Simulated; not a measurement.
**NH2Br (triplet): inputs that go wrong at distance Br1–H2 along a hydrogen transfer = 1.530 Å**

1 input is run for NH2Br (triplet) as typed; the log has to tell whether the result can be used and what must change.

Method: the settings change from run to run; program: unnamed code, Gaussian basis.

7 further runs of the same task are left out: 7 that didn't finish.

## (1) The geometry

The geometry derives from fragments relaxed apart (PBE0/def2-TZVP) and kept rigid, so it is no stationary point. A hydrogen atom is moved between rigid fragments. No spin-orbit coupling is included. The filled d shell of Br may be among the frozen orbitals whatever the setting's name suggests; the logs give the count.

4 atoms, charge 0, spin multiplicity 3.

Atoms are counted from 1 here; the program's logs count them from 0.

Bond lengths: Br1–H2 1.530 Å, H2–N3 1.314 Å, N3–H4 1.040 Å. Angles: Br1–H2–N3 180.0°, H2–N3–H4 105.0°.

## (2) Try 1

File in.yaml:

```yaml
crystal:
  periodic: [false, false, false]
  atoms:
    - {symbol: Br, position_ang: [-1.871770, 0.251057, 0.000000]}
    - {symbol: H, position_ang: [-0.341770, 0.251057, 0.000000]}
    - {symbol: N, position_ang: [0.972230, 0.251057, 0.000000]}
    - {symbol: H, position_ang: [1.241311, -0.753170, 0.000000]}
basis:
  gaussian: {orbitals: cc-pVDZ}
magnetization: {spin_polarized: false, initial_magnetization: 2}
correlation: {active_space: {ras: {orbitals: [6, 2, 28], electrons: 15, max_holes: 2, max_particles: 2}, fixed_orbitals: true}}
scf: {lower_state_search: light}
```

Started as:

```sh
$ dft run in.yaml --threads 1 --pin off --events-out ev --progress --plain --max-ram 2393MiB
```

Log:

```text
Functional definition: HF
  name "HF"
  cite "Fock, Z. Phys. 61, 126 (1930) doi:10.1007/BF01340294"
  parent pbe
  exchange = exact_x
  correlation = 0
541 factors; integrals over basis functions are off by at most 1.3e-3 eV
mean field evaluation 1: about -71507.7867 eV, gradient 1.2e1 eV
mean field evaluation 2: about -71507.8000 eV, gradient 1.2e1 eV
mean field evaluation 4: about -71508.6579 eV, gradient 2.4e0 eV
mean field evaluation 8: about -71508.7639 eV, gradient 2.2e-1 eV
mean field evaluation 16: about -71502.0920 eV, gradient 3.5e1 eV
mean field evaluation 32: about -71506.2657 eV, gradient 1.3e-3 eV
mean field evaluation 64: about -71506.2491 eV, gradient 2.3e0 eV
mean field -71508.76529010 eV, -2627.8986540293 hartree, gradient 2.6e-6 eV, S^2 2.000000; 4 other end points of the search recorded, 0 dependent functions left out
reference -71508.76529010 eV, -2627.8986540293 hartree; 23, 21 occupied and 28, 30 virtual orbitals, 541 factors
Error: 15 electrons in 36 orbitals form no window around the highest filled level of the reference
```

It took 1.5 s on 1 thread of Arm Neoverse V2, shared host.

**Diagnosis.** The run stopped with an error. The electron count of the restricted space is wrong. Fix: count the correlated electrons again.

## (3) How the runs ended

```tsv
try	level	ended	cause	time
1	CISD/cc-pVDZ	stopped by an error	the electron count of the restricted space is wrong	1.5 s
```

1 stopped by an error.
